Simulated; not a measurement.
**HfZn2: guest atoms put in**

The task, for HfZn2: put H on empty sites and find the uptake energy and the swelling.

Program: an electronic-structure code. Level of theory: DFT PBE, scalar-relativistic, plane waves, PAW. These are calculated values, not measurements.

7 further runs of the same task are left out: 1 that didn't finish, 6 set aside as unsound or not needed.

**1. Starting point**

Symmetry: Fd-3m, No. 227, cubic system. The conventional cell has a = 7.349 Å, b = 7.349 Å, c = 7.349 Å, α = 90.00°, β = 90.00°, γ = 90.00°. Hf (site symmetry -43m) has 12 Zn at 3.05 Å and 4 Hf at 3.18 Å as nearest neighbours. Around Zn (site symmetry -3m) lie 6 Zn at 2.60 Å.

Structure file:

```cif
data_structure
_symmetry_space_group_name_H-M 'P 1'
_symmetry_Int_Tables_number 1
_cell_length_a 5.1967
_cell_length_b 5.1967
_cell_length_c 5.1967
_cell_angle_alpha 60.000
_cell_angle_beta 60.000
_cell_angle_gamma 60.000
_cell_volume 99.23
loop_
_atom_site_label
_atom_site_type_symbol
_atom_site_fract_x
_atom_site_fract_y
_atom_site_fract_z
_atom_site_occupancy
Hf1 Hf 0.00000 0.00000 0.00000 1
Hf2 Hf 0.25000 0.25000 0.25000 1
Zn1 Zn 0.62500 0.62500 0.62500 1
Zn2 Zn 0.12500 0.62500 0.62500 1
Zn3 Zn 0.62500 0.62500 0.12500 1
Zn4 Zn 0.62500 0.12500 0.62500 1
```

This cell was relaxed beforehand with the same method: volume 16.54 Å³/atom, gap on the mesh none (metal).

Reference energy of this cell: -44720.0828 eV (6 atoms, 8×8×8 mesh, zero smearing).

**2. Next: 2 H put on empty site 2 in one host cell**

The empty site lies 1.59 Å from the nearest host atom; the cell of 1 host cell is widened for the start only if the site is tight.

The cell holds 2 Hf, 4 Zn, 2 H: a = 5.197 Å, b = 5.197 Å, c = 5.197 Å, α = 60.00°, β = 60.00°, γ = 60.00°.

**3. Probe: one point at the start**

File input.yaml:

```yaml
crystal:
  lattice:
    - [0.0, 3.6746070504, 3.6746070504]
    - [3.6746070504, 0.0, 3.6746070504]
    - [3.6746070504, 3.6746070504, 0.0]
  atoms:
    - { symbol: Hf, position: [0.0, 1.0, 1.0] }
    - { symbol: Hf, position: [0.25, 0.25, 0.25] }
    - { symbol: Zn, position: [0.625, 0.625, 0.625] }
    - { symbol: Zn, position: [0.125, 0.625, 0.625] }
    - { symbol: Zn, position: [0.625, 0.625, 0.125] }
    - { symbol: Zn, position: [0.625, 0.125, 0.625] }
    - { symbol: H, position: [0.5, 0.5, 0.5] }
    - { symbol: H, position: [0.75, 0.75, 0.75] }
basis:
  ecutwfc: 420
kpoints:
  mp_grid: { grid: [4, 4, 4] }
hamiltonian:
  xc: pbe
scf:
  occupations: { method: gaussian, width: 0.1 }
output:
  forces: true
  stress: true
  eigenvalues: true
```

Run with:

```
> dft run input.yaml --threads 2 --pin off --max-ram 5120MiB --backend cpu --events-out ev --progress --plain --runs-dir out
```

Log, cut to the lines that bear on the results:

```text
[...]
SCF converged after 9 iterations
Free energy (F): -44747.461908 eV
[...]
E sigma→0 (E₀):  -44747.448149 eV
Entropy (-TS):   -0.027518 eV (-3.440 meV/atom)
Fermi energy:    16.133557 eV
[...]
--- Forces (eV/Å), atoms counted from 1 ---
  atom   1  Hf    -0.00000000    -0.00000000     0.00000000
  atom   2  Hf    -0.00000000    -0.00000000     0.00000000
  atom   3  Zn     0.00000000    -0.00000000    -0.00000000
  atom   4  Zn     0.00000000     0.00000000     0.00000000
  atom   5  Zn     0.00000000    -0.00000000     0.00000000
  atom   6  Zn     0.00000000    -0.00000000    -0.00000000
  atom   7  H      0.00000000    -0.00000000    -0.00000000
  atom   8  H      0.00000000     0.00000000     0.00000000
[...]
--- Stress (GPa, compression-positive) ---
       15.961009      -0.000000      -0.000000
       -0.000000      15.961009      -0.000000
        0.000000      -0.000000      15.961009
  P = ⅓ Tr σ = 15.9610 GPa (159.610 kbar)
--- Band table (eV; the first three rows and the last of 8) ---
[...]
```

Run time: 2.2 s. Hardware: 2 threads of Arm Neoverse V1, shared host; peak memory 0.42 GiB.

From the probe: pressure 16.0 GPa, largest force 0.00 eV/Å, gap on this mesh none (metal). With stress or forces this large, a rough relaxation on a coarse mesh goes ahead of the careful one.

**4. Coarse relaxation**

Changes to input.yaml since step 3:

```diff
@@ -26 +26,6 @@
   eigenvalues: true
+relax:
+  adjacent_minimum: "off"
+  f_tol: 0.0325
+  max_steps: 70
+  cell: { stress_tol: 0.24 }
```

Run with:

```
> dft run input.yaml --threads 2 --pin off --max-ram 5120MiB --backend cpu --events-out ev --progress --plain --runs-dir out
```

Log, cut to the lines that bear on the results:

```text
Warning: RAYON_NUM_THREADS=2 ignored (pool sized by the plan → 2); use --threads N
[...]
Pseudopotentials: kind: paw
Pseudopotential: Hf, paw, valence charge 26, recommended cutoff 420 eV (normal), Hf.paw
Pseudopotential: Zn, paw, valence charge 12, recommended cutoff 420 eV (normal), Zn.paw
Pseudopotential: H, paw, valence charge 1, recommended cutoff 420 eV (normal), H.paw
Functional definition: PBE
[...]
Crystal: 8 atoms, lattice volume = 99.235 Å³
Basis set: ecut = 420 eV, 1917 PW (Γ), exchange–correlation on 72×72×72 points (8 copies of the dense FFT grid, shifted against one another)
Bands: 62, of which v1, the nominal top of the filled ones, is band 51 counted from 1 (50 counted from 0)
Symmetry: 48 space group operations
Space group: Fd-3m (ITA 227), of the structure as read, at distance tolerance 4.6e-5 Å
k-points: 8 of 64
[...]
SCF iter   1: F=—  HF=-44747.490778 eV  |F-HF|=—  |Δ(HF+E_count)|=         —  Δρ=6.70e-3  dr2=1.25e-1  ethr=1.77e-3  ⟨swp⟩=5.9  Hψ=1906  notcnv=0  defer=2
[...]
relax step   1: F+E_penalty+E_count = -44747.46190803 eV  Δ(F+E_penalty+E_count) = +0.000e0 eV  max|allowed force component| = 4.922e-17 eV/Å  Δτ_max = 0.0000 Å  P = +15.961 GPa  Ω = 99.235 Å³  (9 SCF iters, dr2 threshold 1.00e-7 eV, accepted)
[...]
relax step   3: F+E_penalty+E_count = -44748.05440285 eV  Δ(F+E_penalty+E_count) = -9.910e-3 eV  max|allowed force component| = 1.339e-17 eV/Å  Δτ_max = 0.0000 Å  P = +0.341 GPa  Ω = 112.437 Å³  energy of the carried Pulay correction = -1.046e-2 eV  (7 SCF iters, dr2 threshold 8.00e-7 eV, accepted)
[...]
relax step   4: F+E_penalty+E_count = -44748.05454025 eV  Δ(F+E_penalty+E_count) = -1.374e-4 eV  max|allowed force component| = 3.025e-17 eV/Å  Δτ_max = 0.0000 Å  P = +0.009 GPa  Ω = 112.832 Å³  energy of the carried Pulay correction = -1.075e-2 eV  (5 SCF iters, dr2 threshold 2.91e-7 eV, accepted)
[...]
SCF iter   1: F=—  HF=-44748.062084 eV  |F-HF|=—  |Δ(HF+E_count)|=         —  Δρ=1.17e-3  dr2=4.61e-5  ethr=7.17e-8  ⟨swp⟩=3.2  Hψ=3144  notcnv=0
```

**5. The output, continued: 2 H put on empty site 2 of 1 host cells, relaxed**

The log, continued:

```text
preconditioner: auto → Kerker (q_TF=auto, 2.683 Å⁻¹)  [metal: Δε(μ)=0.067 eV  Ē_g=14.129 eV  σ=0.100 eV  W_gap=0.36  n_scr=26 (ndim 8)  ℏωp=34.6 eV  f_vac=0.000  D(μ)=6.62/eV (n_scr^D=58)]
SCF iter   2: F=—  HF=-44748.065044 eV  |F-HF|=—  |Δ(HF+E_count)|=   2.96e-3  Δρ=6.27e-4  dr2=3.81e-5  ethr=4.52e-8  ⟨swp⟩=2.0  Hψ=815  notcnv=0
SCF iter   3: F=—  HF=-44748.065881 eV  |F-HF|=—  |Δ(HF+E_count)|=   8.37e-4  Δρ=2.60e-4  dr2=2.99e-6  ethr=3.74e-8  ⟨swp⟩=2.0  Hψ=665  notcnv=0
SCF iter   4: F=—  HF=-44748.066071 eV  |F-HF|=—  |Δ(HF+E_count)|=   1.90e-4  Δρ=1.75e-5  dr2=3.68e-7  ethr=2.93e-9  ⟨swp⟩=2.0  Hψ=747  notcnv=0
SCF iter   5: F=—  HF=-44748.066070 eV  |F-HF|=—  |Δ(HF+E_count)|=   7.38e-8  Δρ=1.06e-5  dr2=2.88e-8  ethr=3.61e-10  ⟨swp⟩=2.0  Hψ=908  notcnv=0
SCF iter   6: F=—  HF=-44748.066071 eV  |F-HF|=—  |Δ(HF+E_count)|=   1.65e-7  Δρ=5.31e-6  dr2=8.16e-9  ethr=2.82e-11  ⟨swp⟩=2.4  Hψ=896  notcnv=0
SCF iter   7: F=-44748.066071 eV  HF=-44748.066071 eV  |F-HF|=6.55e-11  |Δ(HF+E_count)|=   2.97e-8  Δρ=5.31e-7  dr2=3.01e-10  ethr=1.81e-12  ⟨swp⟩=3.9  Hψ=2173  notcnv=0
SCF 5 converged in 7 iterations: F = -44748.066071 eV  dr2 = 3.01e-10
relax step   5: F+E_penalty+E_count = -44748.06607062 eV  Δ(F+E_penalty+E_count) = -1.153e-2 eV  max|allowed force component| = 1.664e-17 eV/Å  Δτ_max = 0.0000 Å  P = +0.044 GPa  Ω = 112.832 Å³  stress off target by 4.41e-2 GPa  SCF on the basis re-selected at this cell (its energy is not comparable with the rows above)  (7 SCF iters)
basis re-selected at this cell: Δ(F+E_penalty+E_count) = -1.153e-2 eV, ΔP = +0.035 GPa vs the last step (what re-selecting the basis moved, of the pressure what is left beyond the Pulay correction that the steps carried, after the strain that the cell walked since its last selection, with what the two solves' SCF thresholds leave and, on support functions, any second-order correction that the steps lacked; it is no measure of the basis error at this ecutwfc). The dense FFT grid was sized anew with the basis: this SCF ran on 40×40×40 points, the steps before it on 36×36×36, so part of this shift can come from that change (see relax.cell in the input reference). This SCF's stress stands 4.41e-2 GPa from its target on what of the cell is left free (relax.cell.stress_tol is 2.40e-1 GPa) and its largest allowed force component is 1.66e-17 eV/Å (relax.f_tol is 3.25e-2 eV/Å): within both
SCF converged after 7 iterations
Free energy (F): -44748.066071 eV
Harris-Foulkes:  -44748.066071 eV  (|F-HF|=6.55e-11)
Internal energy: -44748.032967 eV  (E = F + TS)
E sigma→0 (E₀):  -44748.049519 eV
Entropy (-TS):   -0.033104 eV (-4.138 meV/atom)
Fermi energy:    13.851014 eV
--- Per-component energies (eV) ---
  E_band       = 83.639713
  E_kinetic    = 1393.116918
  E_local      = -17195.851633  (includes V_loc(G=0)·N_el)
  E_nonlocal   = -51.167132
  E_hartree    = 7702.880649
  E_xc         = -1168.660650
  E_vxc        = -766.084130  (∫ρ·V_xc dr)
  E_paw        = -21144.853181  (= ΣΔE_a)
  E_vpaw       = 1297.868311  (= ΣTr[D̂ρ^β])
  E_aug_tail   = -0.004397  (compensation charges beyond the density's cutoff)
  E_ewald      = -14283.493541
  E_smearing   = -0.033104  (= −TS)
  E_closure    = 0.000000  (closes the sum)
  Σ components = -44748.066071   (vs F -44748.066071, Δ=0.00e0)
--- Forces (eV/Å), atoms counted from 1 ---
  atom   1  Hf     0.00000000    -0.00000000     0.00000000
  atom   2  Hf    -0.00000000     0.00000000    -0.00000000
  atom   3  Zn    -0.00000000     0.00000000     0.00000000
  atom   4  Zn    -0.00000000     0.00000000     0.00000000
  atom   5  Zn    -0.00000000     0.00000000    -0.00000000
  atom   6  Zn    -0.00000000     0.00000000     0.00000000
  atom   7  H      0.00000000    -0.00000000    -0.00000000
  atom   8  H      0.00000000     0.00000000     0.00000000
  max |Σ_I F_I| component: 1.49e-17 eV/Å
--- Stress (GPa, compression-positive) ---
        0.044110      -0.000000      -0.000000
       -0.000000       0.044110      -0.000000
       -0.000000      -0.000000       0.044110
  P = ⅓ Tr σ = 0.0441 GPa (0.441 kbar)
--- Band table (eV; the first three rows and the last of 8) ---
  k-point 0: bands = ["-48.4361", "-48.4155", "-17.0965", "-17.0965", "-17.0965", "-16.9617", "-16.9617", "-16.9617", "1.5407", "1.5836", "1.5836", "1.5836", "1.5842", "1.5842", "1.5842", "1.5955", "1.5955", "1.5955", "1.6039", "1.6039", "1.6039", "1.6105", "1.6447", "5.6392", "5.6733", "5.6733", "5.6733", "5.6769", "6.0195", "6.0195", "6.2971", "6.2971", "6.2971", "6.5119", "6.5119", "6.5119", "6.6976", "6.6976", "6.6976", "6.7089", "6.7089", "6.9793", "6.9793", "6.9793", "11.9362", "11.9362", "11.9362", "12.2052", "12.2052", "12.2942", "12.2942", "12.2942", "13.1195", "16.5521", "16.5521", "16.5521", "17.3780", "17.3780", "19.2708", "19.3634", "19.3634", "19.3634"]
  k-point 1: bands = ["-48.4339", "-48.4177", "-17.1035", "-17.1035", "-17.0939", "-16.9658", "-16.9547", "-16.9547", "1.5767", "1.5820", "1.5820", "1.5841", "1.5842", "1.5884", "1.5884", "1.5939", "1.5939", "1.5951", "1.6023", "1.6023", "1.6039", "1.6086", "1.8975", "4.6772", "5.7638", "5.7638", "5.8340", "5.9404", "6.0705", "6.0705", "6.2811", "6.3441", "6.3441", "6.5025", "6.5025", "6.6092", "6.6092", "6.6949", "6.7064", "6.7064", "6.8162", "6.8162", "6.9501", "6.9792", "10.0539", "11.3088", "11.3088", "12.3902", "12.3902", "13.1269", "13.3016", "13.3016", "14.5710", "16.3006", "16.8268", "16.8268", "17.0346", "17.0346", "17.8563", "17.9952", "17.9952", "19.7534"]
  k-point 2: bands = ["-48.4309", "-48.4207", "-17.1099", "-17.1099", "-17.0918", "-16.9693", "-16.9483", "-16.9483", "1.5808", "1.5840", "1.5840", "1.5842", "1.5859", "1.5870", "1.5870", "1.5966", "1.5974", "1.5974", "1.5978", "1.5978", "1.6038", "1.6058", "2.3152", "3.9319", "5.8460", "5.8606", "5.8606", "6.2089", "6.2789", "6.2789", "6.2821", "6.2821", "6.5071", "6.5071", "6.5360", "6.5360", "6.5664", "6.5664", "6.6923", "6.6928", "6.7084", "6.7084", "6.7468", "6.9791", "9.1835", "11.0255", "11.0255", "12.8432", "12.8432", "13.4025", "13.6810", "13.6810", "15.2981", "16.3384", "16.3384", "16.4365", "17.5761", "17.5761", "17.6304", "17.6304", "17.7237", "18.8295"]
  k-point 7: bands = ["-48.4258", "-48.4258", "-17.1241", "-17.1241", "-17.0302", "-17.0302", "-16.9350", "-16.9350", "1.5819", "1.5819", "1.5846", "1.5846", "1.5898", "1.5898", "1.5903", "1.5903", "1.5975", "1.5975", "1.5977", "1.5977", "1.6032", "1.6032", "3.0345", "3.0345", "5.9504", "5.9504", "6.1351", "6.1351", "6.1965", "6.1965", "6.3821", "6.3821", "6.4293", "6.4293", "6.4891", "6.4891", "6.5841", "6.5841", "6.6705", "6.6705", "6.6892", "6.6892", "6.9887", "6.9887", "9.4013", "9.4013", "12.6839", "12.6839", "12.8496", "12.8496", "13.9043", "13.9043", "14.9408", "14.9408", "16.1747", "16.1747", "17.4973", "17.4973", "17.9088", "17.9088", "19.6514", "19.6514"]
--- Relaxed structure (4 steps of the walk, 4 accepted, 1 SCFs on fresh bases) ---
  F+E_penalty+E_count = -44748.06607062 eV   max|allowed force component| = 1.664e-17 eV/Å   (the final SCF, on the basis selected at the relaxed cell)
  cell:  # Å, volume = 112.8322 Å³
    - [7.897826650988163e-34, 3.835315268254476, 3.835315268254476]
    - [3.835315268254476, -2.1382117680737565e-50, 3.835315268254476]
    - [3.835315268254476, 3.835315268254476, 1.019074406579118e-34]
  atoms:
    - { symbol: Hf, position: [0.0, 1.0000000000000002, 1.0000000000000004] }
    - { symbol: Hf, position: [0.25000000000000006, 0.25000000000000006, 0.25000000000000006] }
    - { symbol: Zn, position: [0.6250000000000001, 0.6250000000000001, 0.6250000000000001] }
    - { symbol: Zn, position: [0.125, 0.6250000000000001, 0.6250000000000002] }
    - { symbol: Zn, position: [0.6250000000000001, 0.6250000000000001, 0.125] }
    - { symbol: Zn, position: [0.6250000000000001, 0.125, 0.6250000000000002] }
    - { symbol: H, position: [0.5000000000000001, 0.5000000000000001, 0.5000000000000001] }
    - { symbol: H, position: [0.7500000000000001, 0.7500000000000001, 0.7500000000000001] }
```

Run time: 12 s. Hardware: 2 threads of Arm Neoverse V1, shared host; peak memory 0.45 GiB.

Step by step:

```
step  energy from step 1 (eV/cell)  largest force component (eV/Å)  pressure (GPa)  volume (Å³)
   1                        0.0000                          0.0000           15.96        99.23
   2                       -0.5826                          0.0000            1.82       110.76
   3                       -0.5925                          0.0000            0.34       112.44
   4                       -0.5926                          0.0000            0.01       112.83
   5                       -0.6042                          0.0000            0.04       112.83
```

Step 1 is the start. Step 5 repeats the geometry before on a plane-wave basis chosen anew for that cell, so the energy can jump there without any move; the table keeps such jumps.

| input's cell | before | after | change |
| --- | --- | --- | --- |
| a (Å) | 5.197 | 5.424 | +4.4 % |
| b (Å) | 5.197 | 5.424 | +4.4 % |
| c (Å) | 5.197 | 5.424 | +4.4 % |
| volume (Å³/atom) | 12.40 | 14.10 | +13.7 % |

**6. Full relaxation**

Changes to input.yaml since step 4:

```diff
@@ -2,5 +2,5 @@
   lattice:
-    - [0.0, 3.6746070504, 3.6746070504]
-    - [3.6746070504, 0.0, 3.6746070504]
-    - [3.6746070504, 3.6746070504, 0.0]
+    - [0.0, 3.8353152683, 3.8353152683]
+    - [3.8353152683, 0.0, 3.8353152683]
+    - [3.8353152683, 3.8353152683, 0.0]
   atoms:
@@ -17,3 +17,3 @@
 kpoints:
-  mp_grid: { grid: [4, 4, 4] }
+  mp_grid: { grid: [8, 8, 8] }
 hamiltonian:
@@ -28,4 +28,4 @@
   adjacent_minimum: "off"
-  f_tol: 0.0325
+  f_tol: 0.025
   max_steps: 70
-  cell: { stress_tol: 0.24 }
+  cell: { stress_tol: 0.12 }
```

Run with:

```
> dft run input.yaml --threads 2 --pin off --max-ram 5120MiB --backend cpu --events-out ev --progress --plain --runs-dir out
```

Log, cut to the lines that bear on the results:

```text
Warning: RAYON_NUM_THREADS=2 ignored (pool sized by the plan → 2); use --threads N
[...]
[... 5 set-up lines as earlier in the session ...]
[...]
Crystal: 8 atoms, lattice volume = 112.832 Å³
Basis set: ecut = 420 eV, 2229 PW (Γ), exchange–correlation on 80×80×80 points (8 copies of the dense FFT grid, shifted against one another)
Bands: 62, of which v1, the nominal top of the filled ones, is band 51 counted from 1 (50 counted from 0)
[... 1 set-up line as earlier in the session ...]
Space group: Fd-3m (ITA 227), of the structure as read, at distance tolerance 4.8e-5 Å
k-points: 29 of 512
[...]
--- Stress (GPa, compression-positive) ---
       -0.034125       0.000000       0.000000
       -0.000000      -0.034125       0.000000
        0.000000      -0.000000      -0.034125
  P = ⅓ Tr σ = -0.0341 GPa (-0.341 kbar)
--- Band table (eV; the first three rows and the last of 29) ---
[...]
--- Relaxed structure (1 steps of the walk, 1 accepted, 1 SCFs on fresh bases) ---
  F+E_penalty+E_count = -44747.98586635 eV   max|allowed force component| = 8.692e-18 eV/Å   (the final SCF, on the basis selected at the relaxed cell)
  cell:  # Å, volume = 112.8322 Å³
    - [0.0, 3.8353152683, 3.8353152683]
    - [3.8353152683, 0.0, 3.8353152683]
    - [3.8353152683, 3.8353152683, 0.0]
  atoms:
    - { symbol: Hf, position: [0.0, 1.0, 1.0] }
    - { symbol: Hf, position: [0.25, 0.25, 0.25] }
    - { symbol: Zn, position: [0.625, 0.625, 0.625] }
    - { symbol: Zn, position: [0.125, 0.625, 0.625] }
    - { symbol: Zn, position: [0.625, 0.625, 0.125] }
    - { symbol: Zn, position: [0.625, 0.125, 0.625] }
    - { symbol: H, position: [0.5, 0.5, 0.5] }
    - { symbol: H, position: [0.75, 0.75, 0.75] }
```

Run time: 15 s. Hardware: 2 threads of Arm Neoverse V1, shared host; peak memory 0.54 GiB.

Relaxation path:

```
step  energy from step 1 (eV/cell)  largest force component (eV/Å)  pressure (GPa)  volume (Å³)
   1                        0.0000                          0.0000           -0.03       112.83
   2                        0.0000                          0.0000           -0.03       112.83
```

Step 1 is the start. Step 2 repeats the geometry before on a plane-wave basis chosen anew for that cell, so the energy can jump there without any move; the table keeps such jumps.

| input's cell | before | after | change |
| --- | --- | --- | --- |
| a (Å) | 5.424 | 5.424 | +0.0 % |
| b (Å) | 5.424 | 5.424 | +0.0 % |
| c (Å) | 5.424 | 5.424 | +0.0 % |
| volume (Å³/atom) | 14.10 | 14.10 | +0.0 % |

**7. Changed: occupations.method tetrahedron, chi_scale 0.3, width left out**

Changes to input.yaml since step 6:

```diff
@@ -21,7 +21,8 @@
 scf:
-  occupations: { method: gaussian, width: 0.1 }
+  occupations: { method: tetrahedron }
+  initial_density: { chi_scale: 0.3 }
 output:
   forces: true
+  eigenvalues: true
   stress: true
-  eigenvalues: true
 relax:
```

Run with:

```
> dft run input.yaml --threads 2 --pin off --max-ram 5120MiB --backend cpu --events-out ev --progress --plain --runs-dir out
```

Log, cut to the lines that bear on the results:

```text
Warning: relax: with tetrahedron occupations the Hellmann–Feynman forces and the energy need not agree along the walk (scf.occupations.method in the input reference, under Limitations); prefer a smearing scheme for the relaxation and re-run the relaxed geometry with tetrahedron [...]
Warning: output.forces, output.stress, relax.cell or npt_langevin: where a Kohn–Sham band that disperses or a degenerate level is filled in part under the method tetrahedron, the forces or the stress that this run publishes need not agree with its energy (scf.occupations.method in the [...]
Warning: RAYON_NUM_THREADS=2 ignored (pool sized by the plan → 2); use --threads N
[...]
[... 5 set-up lines as earlier in the session ...]
[...]
Crystal: 8 atoms, lattice volume = 112.832 Å³
Basis set: ecut = 420 eV, 2229 PW (Γ), exchange–correlation on 80×80×80 points (8 copies of the dense FFT grid, shifted against one another)
[...]
  atom   4  Zn     0.00000000     0.00000000    -0.00000000
  atom   5  Zn     0.00000000     0.00000000    -0.00000000
  atom   6  Zn     0.00000000    -0.00000000    -0.00000000
  atom   7  H     -0.00000000     0.00000000     0.00000000
  atom   8  H      0.00000000    -0.00000000     0.00000000
[...]
--- Stress (GPa, compression-positive) ---
       -0.107778       0.000000      -0.000000
        0.000000      -0.107778       0.000000
        0.000000      -0.000000      -0.107778
  P = ⅓ Tr σ = -0.1078 GPa (-1.078 kbar)
--- Band table (eV; the first three rows and the last of 29) ---
[...]
--- Relaxed structure (1 steps of the walk, 1 accepted, 1 SCFs on fresh bases) ---
  F+E_penalty+E_count = -44747.97092988 eV   max|allowed force component| = 3.585e-17 eV/Å   (the final SCF, on the basis selected at the relaxed cell)
  cell:  # Å, volume = 112.8322 Å³
    - [0.0, 3.8353152683, 3.8353152683]
    - [3.8353152683, 0.0, 3.8353152683]
    - [3.8353152683, 3.8353152683, 0.0]
  atoms:
    - { symbol: Hf, position: [0.0, 1.0, 1.0] }
    - { symbol: Hf, position: [0.25, 0.25, 0.25] }
    - { symbol: Zn, position: [0.625, 0.625, 0.625] }
    - { symbol: Zn, position: [0.125, 0.625, 0.625] }
    - { symbol: Zn, position: [0.625, 0.625, 0.125] }
    - { symbol: Zn, position: [0.625, 0.125, 0.625] }
    - { symbol: H, position: [0.5, 0.5, 0.5] }
    - { symbol: H, position: [0.75, 0.75, 0.75] }
```

Wall time 17 s (2 threads of Arm Neoverse V1, shared host); peak memory 0.52 GiB.

```
    run     ending        energy change  pressure (GPa)  gap (eV)  force (eV/Å)  cycles  time
 step 6  converged                    0             0.0      0.00          0.00       -  15 s
variant  converged  +0.1 meV/atom (σ→0)            -0.1      0.00          0.00      17  17 s
```

Changing the smearing and start hardly moves the energy: +0.1 meV/atom.

**8. Case: 1 H put on empty site 2 in one host cell**

The empty site lies 1.59 Å from the nearest host atom; the cell of 1 host cell is widened for the start only if the site is tight.

The cell holds 2 Hf, 4 Zn, 1 H: a = 5.197 Å, b = 5.197 Å, c = 5.197 Å, α = 60.00°, β = 60.00°, γ = 60.00°.

[end of part 1 of 2]
